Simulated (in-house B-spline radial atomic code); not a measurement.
# Hf⁵⁺: a fraction of an electron removed from 5p

Aim: the energy of Hf⁵⁺ as a fraction of an electron is removed from 5p, to see how far it bends away from a straight line.

The numbers are computed with in-house B-spline radial atomic code version 1 (scalar-relativistic (spin-free one-electron X2C) PBE0, spin-polarised, spherical fractional occupations, Fermi nucleus, basis-set limit), except any that are marked as measured or tabulated.

### Step 1. The system

| Quantity | Value |
| --- | --- |
| element | hafnium (Z = 72) |
| charge | +5 |
| electrons | 67 |
| configuration | [Xe] 4f13 |
| Hamiltonian | scalar-relativistic (X2C) |
| nucleus | Fermi, rms radius 5.347 fm |

Outer shells as boxes (Hund's rule):

[Xe] 4f13
```
[Xe] core
4f [↑↓][↑↓][↑↓][↑↓][↑↓][↑↓][↑ ]
```

Where spins are not typed, each open shell is filled with up spins first.

### Step 2. The start, at fraction 0

Settings, as recorded:

```ini
Z = 72
electrons = 67.0
configuration = [Xe] 4f13
hamiltonian = x2c
method = pbe0
spin_polarised = True
nucleus = fermi
rms_radius = 5.347
mass_number = 180
atomic_mass = 179.946559537
speed_of_light = 137.035999084
```

From the run's result record (rounded, not every field):

```text
{
  "status": "converged",
  "scf [iteration, energy, orbital gradient]": [
    [1, -15066.3504577, 0.487],
    [2, -15065.5872294, 0.592],
    [3, -15072.8382006, 0.11],
    [4, -15072.9650675, 0.0289],
    [5, -15072.9622386, 0.0245],
    [6, -15072.9773258, 0.00246],
    [7, -15072.9774136, 0.000472],
    [8, -15072.9774168, 5.97e-05],
    [9, -15072.9774169, 4.2e-06],
    [10, -15072.9774169, 5.65e-08]
  ],
  "energy [hartree]": {"total": -15072.9774169, "kinetic": 16868.7180402, "nuclear": -37395.7872124, "coulomb": 5764.47746198, "exact_exchange": -76.313507052, "xc": -234.072199604},
  "orbitals [hartree, bohr; first row names the columns]": [
    ["name", "occ", "eps", "<r>", "<r^2>", "<1/r>", "r_max"],
    ["1s up", 1.0, -2399.4176, 0.018201, 0.00046315, 91.502, 0.010975],
    ["1s down", 1.0, -2399.4176, 0.018201, 0.00046315, 91.502, 0.010975],
    ["2s up", 1.0, -413.63157, 0.079593, 0.0075536, 21.321, 0.067894],
    ["2s down", 1.0, -413.63077, 0.079592, 0.0075535, 21.321, 0.067894],
    ["2p up", 3.0, -364.55255, 0.071196, 0.0062086, 18.076, 0.055111],
    ["2p down", 3.0, -364.55193, 0.071196, 0.0062086, 18.076, 0.055111],
    ["3s up", 1.0, -96.760267, 0.20807, 0.049637, 7.6771, 0.19224],
    ["3s down", 1.0, -96.735251, 0.20804, 0.049621, 7.6786, 0.19222],
    ["3p up", 3.0, -81.953521, 0.20775, 0.050149, 6.8081, 0.18952],
    ["3p down", 3.0, -81.927239, 0.20771, 0.050128, 6.8095, 0.1895],
    ["3d up", 5.0, -63.888058, 0.18898, 0.041889, 6.3541, 0.1546],
    ["3d down", 5.0, -63.864633, 0.18893, 0.041861, 6.3557, 0.15458],
    ["4s up", 1.0, -21.764625, 0.46779, 0.24722, 3.177, 0.43776],
    ["4s down", 1.0, -21.714427, 0.46783, 0.24726, 3.1763, 0.43775],
    ["4p up", 3.0, -16.850878, 0.49583, 0.27984, 2.8238, 0.45767],
    ["4p down", 3.0, -16.799629, 0.49592, 0.27994, 2.8229, 0.45766],
    ["4d up", 5.0, -10.345391, 0.5332, 0.32966, 2.4871, 0.47106],
    ["4d down", 5.0, -10.288466, 0.53348, 0.33003, 2.4854, 0.47108],
    ["5s up", 1.0, -4.8223131, 1.105, 1.3673, 1.2235, 1.0048],
    ["5s down", 1.0, -4.8059773, 1.107, 1.3722, 1.2205, 1.0062],
    ["5p up", 3.0, -3.5452725, 1.2603, 1.7862, 1.0401, 1.1275],
    ["5p down", 3.0, -3.5334482, 1.263, 1.7937, 1.0372, 1.1296],
    ["4f up", 7.0, -3.1833937, 0.63874, 0.50987, 1.9802, 0.45176],
    ["4f down", 6.0, -3.0927451, 0.64349, 0.51887, 1.9705, 0.4527]
  ],
  "sum_r [bohr^k]": {"-1": 536.375, "1": 31.53324, "2": 26.50586}
}
```

It took 0.36 s on 1 thread, shared host.

### Step 3. 0.07 electron removed from 5p

Settings: those of step 2 with these lines changed.

```diff
@@ -1,4 +1,4 @@
 Z = 72
-electrons = 67.0
-configuration = [Xe] 4f13
+electrons = 66.93
+configuration = [Kr] 4d10 4f13 5s2 5p5.93
 hamiltonian = x2c
```

Result record:

```text
{
  "status": "converged",
  "iterations": 10,
  "energy [hartree]": {"total": -15072.7287481, "kinetic": 16868.4573868, "nuclear": -37392.0529359, "coulomb": 5761.19717674, "exact_exchange": -76.296101198, "xc": -234.034274575},
  "orbitals [hartree, bohr; first row names the columns]": [
    ["name", "occ", "eps", "<r>"],
    ["1s up", 1.0, -2399.4695, 0.018201],
    ["1s down", 1.0, -2399.4692, 0.018201],
    ["2s up", 1.0, -413.68213, 0.079593],
    ["2s down", 1.0, -413.68116, 0.079592],
    ["2p up", 3.0, -364.60331, 0.071196],
    ["2p down", 3.0, -364.60238, 0.071196],
    ["3s up", 1.0, -96.809663, 0.20807],
    ["3s down", 1.0, -96.784429, 0.20804],
    ["3p up", 3.0, -82.002959, 0.20775],
    ["3p down", 3.0, -81.976382, 0.20771],
    ["3d up", 5.0, -63.937562, 0.18898],
    ["3d down", 5.0, -63.913942, 0.18893],
    ["4s up", 1.0, -21.814012, 0.46779],
    ["4s down", 1.0, -21.763289, 0.46783],
    ["4p up", 3.0, -16.900307, 0.49584],
    ["4p down", 3.0, -16.848466, 0.49592],
    ["4d up", 5.0, -10.394829, 0.5332],
    ["4d down", 5.0, -10.337399, 0.53345],
    ["4f up", 7.0, -3.2324545, 0.6384],
    ["4f down", 6.0, -3.1409281, 0.64293],
    ["5s up", 1.0, -4.8694502, 1.1041],
    ["5s down", 1.0, -4.8481692, 1.106],
    ["5p up", 3.0, -3.5903127, 1.2585],
    ["5p down", 2.93, -3.5713797, 1.2615]
  ],
  "sum_r [bohr^k]": {"-1": 536.3232, "1": 31.42706, "2": 26.33225},
  "energy_minus_base [hartree]": 0.248668782
}
```

Wall time 0.27 s (1 thread, shared host).

energy_minus_base is the energy less that of the reference run.

### Step 4. 0.18 electron removed from 5p

Settings: those of step 3 with these lines changed.

```diff
@@ -1,4 +1,4 @@
 Z = 72
-electrons = 66.93
-configuration = [Kr] 4d10 4f13 5s2 5p5.93
+electrons = 66.82
+configuration = [Kr] 4d10 4f13 5s2 5p5.82
 hamiltonian = x2c
```

Result record:

```text
{
  "status": "converged",
  "iterations": 10,
  "energy [hartree]": {"total": -15072.3326123, "kinetic": 16868.0421716, "nuclear": -37386.1619803, "coulomb": 5756.03121344, "exact_exchange": -76.2693372352, "xc": -233.97467991},
  "orbitals [hartree, bohr; first row names the columns]": [
    ["name", "occ", "eps", "<r>"],
    ["1s up", 1.0, -2399.5514, 0.018201],
    ["1s down", 1.0, -2399.5506, 0.018201],
    ["2s up", 1.0, -413.76186, 0.079592],
    ["2s down", 1.0, -413.76062, 0.079592],
    ["2p up", 3.0, -364.68336, 0.071196],
    ["2p down", 3.0, -364.68195, 0.071196],
    ["3s up", 1.0, -96.887564, 0.20807],
    ["3s down", 1.0, -96.861985, 0.20804],
    ["3p up", 3.0, -82.080927, 0.20775],
    ["3p down", 3.0, -82.053883, 0.20771],
    ["3d up", 5.0, -64.015634, 0.18898],
    ["3d down", 5.0, -63.991705, 0.18893],
    ["4s up", 1.0, -21.891884, 0.46779],
    ["4s down", 1.0, -21.840331, 0.46784],
    ["4p up", 3.0, -16.978246, 0.49584],
    ["4p down", 3.0, -16.925466, 0.49593],
    ["4d up", 5.0, -10.472779, 0.5332],
    ["4d down", 5.0, -10.414547, 0.53341],
    ["4f up", 7.0, -3.3098028, 0.63787],
    ["4f down", 6.0, -3.2168859, 0.64205],
    ["5s up", 1.0, -4.9437232, 1.1027],
    ["5s down", 1.0, -4.9146161, 1.1046],
    ["5p up", 3.0, -3.6612905, 1.2556],
    ["5p down", 2.82, -3.6311141, 1.2591]
  ],
  "sum_r [bohr^k]": {"-1": 536.2414, "1": 31.26081, "2": 26.06143},
  "energy_minus_base [hartree]": 0.64480455
}
```

It took 0.27 s on 1 thread, shared host.

### Step 5. 0.36 electron removed from 5p

Settings: those of step 4 with these lines changed.

```diff
@@ -1,4 +1,4 @@
 Z = 72
-electrons = 66.82
-configuration = [Kr] 4d10 4f13 5s2 5p5.82
+electrons = 66.64
+configuration = [Kr] 4d10 4f13 5s2 5p5.64
 hamiltonian = x2c
```

Result record:

```text
{
  "status": "converged",
  "iterations": 10,
  "energy [hartree]": {"total": -15071.670191, "kinetic": 16867.3478793, "nuclear": -37376.4624935, "coulomb": 5747.54872123, "exact_exchange": -76.227106876, "xc": -233.877191175},
  "orbitals [hartree, bohr; first row names the columns]": [
    ["name", "occ", "eps", "<r>"],
    ["1s up", 1.0, -2399.6863, 0.018201],
    ["1s down", 1.0, -2399.6846, 0.018201],
    ["2s up", 1.0, -413.8931, 0.079592],
    ["2s down", 1.0, -413.89143, 0.079592],
    ["2p up", 3.0, -364.81513, 0.071196],
    ["2p down", 3.0, -364.81293, 0.071195],
    ["3s up", 1.0, -97.015766, 0.20807],
    ["3s down", 1.0, -96.989613, 0.20804],
    ["3p up", 3.0, -82.209238, 0.20775],
    ["3p down", 3.0, -82.181419, 0.20771],
    ["3d up", 5.0, -64.14412, 0.18898],
    ["3d down", 5.0, -64.119678, 0.18892],
    ["4s up", 1.0, -22.020007, 0.4678],
    ["4s down", 1.0, -21.967075, 0.46784],
    ["4p up", 3.0, -17.106474, 0.49584],
    ["4p down", 3.0, -17.052134, 0.49593],
    ["4d up", 5.0, -10.601017, 0.53319],
    ["4d down", 5.0, -10.541451, 0.53333],
    ["4f up", 7.0, -3.4370331, 0.63701],
    ["4f down", 6.0, -3.3418113, 0.64063],
    ["5s up", 1.0, -5.0657844, 1.1005],
    ["5s down", 1.0, -5.0237223, 1.1022],
    ["5p up", 3.0, -3.7779597, 1.2509],
    ["5p down", 2.64, -3.7291894, 1.2552]
  ],
  "sum_r [bohr^k]": {"-1": 536.1068, "1": 30.99028, "2": 25.6234},
  "energy_minus_base [hartree]": 1.30722589
}
```

It took 0.27 s on 1 thread, shared host.

### Step 6. 0.39 electron removed from 5p

Settings: those of step 5 with these lines changed.

```diff
@@ -1,4 +1,4 @@
 Z = 72
-electrons = 66.64
-configuration = [Kr] 4d10 4f13 5s2 5p5.64
+electrons = 66.61
+configuration = [Kr] 4d10 4f13 5s2 5p5.61
 hamiltonian = x2c
```

Result record:

```text
{
  "status": "converged",
  "iterations": 10,
  "energy [hartree]": {"total": -15071.5580696, "kinetic": 16867.2303668, "nuclear": -37374.8387421, "coulomb": 5746.13151409, "exact_exchange": -76.2202589606, "xc": -233.860949368},
  "orbitals [hartree, bohr; first row names the columns]": [
    ["name", "occ", "eps", "<r>"],
    ["1s up", 1.0, -2399.7089, 0.018201],
    ["1s down", 1.0, -2399.707, 0.018201],
    ["2s up", 1.0, -413.91507, 0.079592],
    ["2s down", 1.0, -413.91332, 0.079592],
    ["2p up", 3.0, -364.83719, 0.071196],
    ["2p down", 3.0, -364.83485, 0.071195],
    ["3s up", 1.0, -97.03722, 0.20807],
    ["3s down", 1.0, -97.01097, 0.20804],
    ["3p up", 3.0, -82.230711, 0.20775],
    ["3p down", 3.0, -82.202761, 0.20771],
    ["3d up", 5.0, -64.165622, 0.18898],
    ["3d down", 5.0, -64.141094, 0.18892],
    ["4s up", 1.0, -22.041444, 0.4678],
    ["4s down", 1.0, -21.98828, 0.46784],
    ["4p up", 3.0, -17.127928, 0.49584],
    ["4p down", 3.0, -17.073326, 0.49593],
    ["4d up", 5.0, -10.622472, 0.53319],
    ["4d down", 5.0, -10.56268, 0.53332],
    ["4f up", 7.0, -3.4583172, 0.63687],
    ["4f down", 6.0, -3.3627076, 0.64039],
    ["5s up", 1.0, -5.0861906, 1.1001],
    ["5s down", 1.0, -5.041951, 1.1018],
    ["5p up", 3.0, -3.7974673, 1.2501],
    ["5p down", 2.61, -3.7455739, 1.2545]
  ],
  "sum_r [bohr^k]": {"-1": 536.0843, "1": 30.94537, "2": 25.551},
  "energy_minus_base [hartree]": 1.41934734
}
```

Run time: 0.27 s. Hardware: 1 thread, shared host.

### Step 7. 0.5 electron removed from 5p

Settings: those of step 6 with these lines changed.

```diff
@@ -1,4 +1,4 @@
 Z = 72
-electrons = 66.61
-configuration = [Kr] 4d10 4f13 5s2 5p5.61
+electrons = 66.5
+configuration = [Kr] 4d10 4f13 5s2 5p5.5
 hamiltonian = x2c
```

Result record:

```text
{
  "status": "converged",
  "iterations": 10,
  "energy [hartree]": {"total": -15071.1427484, "kinetic": 16866.7950815, "nuclear": -37368.8675497, "coulomb": 5740.9267573, "exact_exchange": -76.1956193315, "xc": -233.801418166},
  "orbitals [hartree, bohr; first row names the columns]": [
    ["name", "occ", "eps", "<r>"],
    ["1s up", 1.0, -2399.7919, 0.018201],
    ["1s down", 1.0, -2399.7895, 0.018201],
    ["2s up", 1.0, -413.99583, 0.079592],
    ["2s down", 1.0, -413.99381, 0.079592],
    ["2p up", 3.0, -364.91828, 0.071195],
    ["2p down", 3.0, -364.91545, 0.071195],
    ["3s up", 1.0, -97.116097, 0.20807],
    ["3s down", 1.0, -97.08949, 0.20804],
    ["3p up", 3.0, -82.309656, 0.20775],
    ["3p down", 3.0, -82.281225, 0.20771],
    ["3d up", 5.0, -64.244676, 0.18898],
    ["3d down", 5.0, -64.219829, 0.18892],
    ["4s up", 1.0, -22.120249, 0.4678],
    ["4s down", 1.0, -22.066228, 0.46785],
    ["4p up", 3.0, -17.206793, 0.49585],
    ["4p down", 3.0, -17.151222, 0.49593],
    ["4d up", 5.0, -10.701338, 0.53319],
    ["4d down", 5.0, -10.640714, 0.53327],
    ["4f up", 7.0, -3.536551, 0.63634],
    ["4f down", 6.0, -3.4395104, 0.63953],
    ["5s up", 1.0, -5.1611655, 1.0988],
    ["5s down", 1.0, -5.1088957, 1.1004],
    ["5p up", 3.0, -3.869147, 1.2473],
    ["5p down", 2.5, -3.805743, 1.2522]
  ],
  "sum_r [bohr^k]": {"-1": 536.0015, "1": 30.78114, "2": 25.287},
  "energy_minus_base [hartree]": 1.83466847
}
```

Run time: 0.27 s. Hardware: 1 thread, shared host.

[end of part 1 of 2]
